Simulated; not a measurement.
LuBi3:

```
Bi Lu
1.0
     4.94045    0.00000    0.00000
     0.00000    4.94045    0.00000
     0.00000    0.00000    4.94045
Bi Lu
3 1
Cartesian
  2.4702 0.0000 2.4702
  2.4702 2.4702 0.0000
  0.0000 2.4702 2.4702
  0.0000 0.0000 0.0000
```

The cell comes from a database or a generator and needn't be the stable form of this composition.

| Quantity | Value |
| --- | --- |
| Program | unnamed code |
| Task | single point |
| Functional | PBE |
| Potentials or basis | built-in PAW |
| Cutoff | 420 eV (not typed: the program's choice for these potentials) |
| k mesh | 6 × 6 × 6 |
| Occupations | fermi-dirac, width 0.05 eV |
| Spin | no spin polarisation |

On this cell: pressure -0.1 GPa; largest force zero by symmetry; band gap on the k mesh none (metal or under the smearing width).

The same run follows on a disturbed copy (atoms moved at random, drawn with an rms of 0.05 Å):

```
Bi Lu
1.0
     4.94045    0.00000    0.00000
     0.00000    4.94045    0.00000
     0.00000    0.00000    4.94045
Bi Lu
3 1
Cartesian
  2.4865 0.0102 2.5123
  2.4796 2.5062 0.0056
  -0.0272 2.4864 2.4347
  -0.0494 -0.0135 0.0004
```

Task: What changes?

Result: The energy (extrapolated to zero smearing) moves by +2.6 meV/atom; pressure 0.0 GPa; largest force 0.168 eV/Å; band gap on the k mesh none (metal or under the smearing width).

Forces on the atoms (eV/Å):
```
Bi  -0.123  0.059 -0.075
Bi  -0.110 -0.077 -0.008
Bi   0.144 -0.037  0.078
Lu   0.088  0.055  0.004
```

Caveats: spin-orbit coupling is left out, which moves the levels of the heavy elements.

Of two timed runs behind this (PBE single point; inputs of 4 atoms), the shorter took 4.9 s of wall time and the longer 30 s, on 2 threads of Intel Xeon Platinum 8581C (Emerald Rapids). Launch command: `dft run input.yaml --threads 2 --pin off --max-ram 5120MiB --backend cpu --events-out ev --progress --plain --runs-dir out`. The hosts were shared with other jobs. The program was a development build.
